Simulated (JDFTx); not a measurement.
Runs of JDFTx 1.7.0 (patched build) on HfB. It takes space group Fm-3m (No. 225, cubic). The conventional cell has a = 4.620 Å, b = 4.620 Å, c = 4.620 Å, α = 90.00°, β = 90.00°, γ = 90.00°. Hf (site symmetry m-3m) is surrounded by 6 B at 2.31 Å. B (site symmetry m-3m) is surrounded by 6 Hf at 2.31 Å. 

| task | level | U | band ratio of the Davidson solver | max SCF steps | SCF threshold on the energy | solver of the electrons | further solve for the empty bands | gap on the mesh (eV) | pressure (GPa) |
| --- | --- | --- | --- | --- | --- | --- | --- | --- | --- |
| single point | PBE+U | Hf d U = 4 eV | - | 100 | 1e-09 Ha | scf | yes | none | (a) |
| single point | PBE+U | Hf d U = 8 eV | - | 100 | 1e-09 Ha | scf | yes | none | 21.2 |
| single point | PBE+U | Hf d U = 6 eV | - | 100 | 1e-09 Ha | scf | yes | none | 23.2 |
| single point | PBE+U | Hf d U = 2 eV | - | 100 | 1e-09 Ha | scf | yes | none | (b) |
| single point | PBE+U | Hf d U = 3 eV | - | 100 | 1e-09 Ha | scf | yes | none | 26.4 |
| single point | PBE | - | - | 100 | 1e-09 Ha | scf | yes | none | 30.7 |
| single point | PBE+U | Hf d U = 1 eV | - | 100 | 1e-09 Ha | scf | yes | none | 29.1 |

Alike in all rows: potentials or basis PseudoDojo-SR-PBE-0.5-standard with smoothed tails; no spin polarisation; cell as given; k mesh 10 × 10 × 10; cutoff (eV) 1034; smearing fermi-dirac 0.05 eV.

**Question.** Fill in the values left out.

**Answer.** (a) 25.3; (b) 27.7.

Caveats: U without spin polarisation on a metal has little footing (some runs); the U is typed as a test and isn't derived for this compound (some runs); the pressure on the cell as given is tens of GPa (some runs).

A k mesh can miss the band edges, and the runs leave out spin-orbit coupling on Hf.

A gap of «none» marks a metal or a gap under the smearing width.

Wall times with 2 atoms in the input: PBE single point, 30 s; PBE+U single point (6 runs), 32 to 35 s each. They ran on one thread of Intel Xeon 6975P-C (Granite Rapids). Launch command: `jdftx -c 1 -i HfB.in -o HfB.out`. Each time covers all that its run computed. The hosts were shared, so the times are rough.
